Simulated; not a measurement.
**EuAl2Si2 (P-3m1): comparison of magnetic orders from a Python script**

The task is a comparison of magnetic orders, for EuAl2Si2 (P-3m1).

Computed with the Python package of the program. Level of theory: DFT LDA, plane waves, PAW.

## 1. Starting point

It takes space group P-3m1 (No. 164, trigonal). The conventional cell has a = 4.181 Å, b = 4.181 Å, c = 7.259 Å, α = 90.00°, β = 90.00°, γ = 120.00°. Eu (site symmetry -3m) is surrounded by 6 Si at 3.07 Å. Al (site symmetry 3m) is surrounded by 4 Si at 2.54 to 2.67 Å. Si (site symmetry 3m) has 4 Al at 2.54 to 2.67 Å and 3 Eu at 3.07 Å as nearest neighbours.

No structure file is read: the coordinates are typed or built in the script.

## 2. Script

eual2si2_orders.py

```python
"""Magnetic orders of EuAl2Si2 compared."""

import warnings

import dft as az
import numpy as np
import pandas as pd

TOLERANCE = 1e-08
FUNCTIONAL = "LDA"
KGRID = (7, 7, 2)
OCCUPATIONS = "fermi_dirac"
WIDTH_EV = 0.1


def count_gap(report):
    # lowest empty less highest filled band, counting bands; zero where they overlap
    return max(report.get("gap_by_band_count_ev") or 0.0, 0.0)

CELL = [
    (4.181, 0.0, 0.0),
    (-2.0905, 3.62085221, 0.0),
    (0.0, 0.0, 14.518),
]
ATOMS = [
    ("Eu", (0.0, 0.0, 0.0)),
    ("Al", (1 / 3, 2 / 3, 0.3149)),
    ("Al", (2 / 3, 1 / 3, 0.1851)),
    ("Si", (1 / 3, 2 / 3, 0.13085)),
    ("Si", (2 / 3, 1 / 3, 0.36915)),
    ("Eu", (0.0, 0.0, 0.5)),
    ("Al", (1 / 3, 2 / 3, 0.8149)),
    ("Al", (2 / 3, 1 / 3, 0.6851)),
    ("Si", (1 / 3, 2 / 3, 0.63085)),
    ("Si", (2 / 3, 1 / 3, 0.86915)),
]


def with_moments(moments):
    crystal = az.Crystal(lattice=az.Lattice.of(CELL))
    for (symbol, position), moment in zip(ATOMS, moments):
        crystal = crystal.atom(symbol, position, moment=moment or None)
    return crystal

warnings.simplefilter("ignore", az.DeckWarning)

# starting moments in muB, one an atom
orders = {
    "FM": [8.4, 0, 0, 0, 0, 8.4, 0, 0, 0, 0],
    "AFM": [8.4, 0, 0, 0, 0, -8.4, 0, 0, 0, 0],
}

rows = []
for label, moments in orders.items():
    base = (
        with_moments(moments).calculation()
        .pseudopotentials("paw")
        .scf(tolerance=TOLERANCE)
        .functional(FUNCTIONAL)
        .kpoints(*KGRID)
        .occupations(OCCUPATIONS, width=WIDTH_EV)
        .spin("collinear")
        .band_table()
    )
    data = base.run(threads=1).report
    rows.append((label, data["free_energy_ev"], data["magnetization_mub"], data["absolute_magnetization_mub"], max(abs(m) for m in data["site_moments_mub"]), count_gap(data)))
    print(label, "site moments:", [round(m, 2) for m in data["site_moments_mub"]])

# the same cell with no spin polarisation
plain = (
    with_moments([0] * len(ATOMS)).calculation()
    .pseudopotentials("paw")
    .scf(tolerance=TOLERANCE)
    .functional(FUNCTIONAL)
    .kpoints(*KGRID)
    .occupations(OCCUPATIONS, width=WIDTH_EV)
    .band_table()
)
data = plain.run(threads=1).report
rows.append(("NM", data["free_energy_ev"], 0.0, 0.0, 0.0, count_gap(data)))

lowest = min(row[1] for row in rows)
rows = [(row[0], 1000 * (row[1] - lowest) / 2, *row[2:]) for row in sorted(rows, key=lambda row: row[1])]
print(pd.DataFrame(rows, columns=["order", "meV/magnetic atom", "net muB", "absolute muB", "largest site muB", "gap by band count eV"]).round(4).to_string(index=False))
print("lowest of these starts:", rows[0][0])
```

## 3. Launch

The run is started by

```console
python eual2si2_orders.py
```

Output:

```text
FM site moments: [6.67, -0.01, -0.01, -0.02, -0.02, 6.67, -0.01, -0.01, -0.02, -0.02]
AFM site moments: [6.68, 0.01, -0.01, -0.01, 0.01, -6.68, -0.01, 0.01, 0.01, -0.01]
order  meV/magnetic atom  net muB  absolute muB  largest site muB  gap by band count eV
   FM             0.0000  13.6755       13.9973            6.6698                   0.0
  AFM             3.0335   0.0000       14.0010            6.6751                   0.0
   NM          6259.3159   0.0000        0.0000            0.0000                   0.0
lowest of these starts: FM
```

Run time: 82 s. Hardware: 1 thread of Arm Neoverse V1, shared host; peak memory 0.73 GiB.

## 4. What the script built

Run 3 starts from these 10 atoms:

```xyz
10
Lattice="4.181 0.000 0.000 -2.090 3.621 0.000 0.000 0.000 14.518" Properties=species:S:1:pos:R:3 pbc="T T T"
Eu    0.000    0.000    0.000
Al    0.000    2.414    4.572
Al    2.090    1.207    2.687
Si    0.000    2.414    1.900
Si    2.090    1.207    5.359
Eu    0.000    0.000    7.259
Al    0.000    2.414   11.831
Al    2.090    1.207    9.946
Si    0.000    2.414    9.159
Si    2.090    1.207   12.618
```

Lines on the test bed's own set-up are left out of the output.

## 5. What each run gave

From the records of these 3 runs:

```csv
run,order,energy from run 1 (meV/atom),moment (μB/cell),SCF cycles,CPU time (s)
1,FM,0.00,13.68,13,41
2,AFM,0.61,0.00,13,27
3,NM,1251.86,0.00,14,13
```

Energies are free energies F = E - TS of the smeared occupations. 

## 6. Results

| quantity | value |
| --- | --- |
| runs compared | 3 |
| lowest | run 1 (FM) |
| next above it by | 0.6 meV/atom |

**Reading.** In order of energy: ferromagnetic (+0.0 meV an atom, largest site moment 6.67 μB), antiferro- or ferrimagnetic (+0.6 meV an atom, largest site moment 6.68 μB) and non-magnetic (+1251.9 meV an atom, largest site moment 0.00 μB). These are the states reached from the starts typed. Reading the output:
- Open f shells: without a Hubbard U, without spin-orbit coupling; the state reached hangs on the start and needn't be the lowest.
- The mesh is modest for a metal, so energies can be off by several to tens of meV an atom and pressures by half a GPa or more; differences at equal mesh fare better.
- Each row is the state reached from that start at the given structure, not necessarily the lowest of its order; other orders weren't tried.
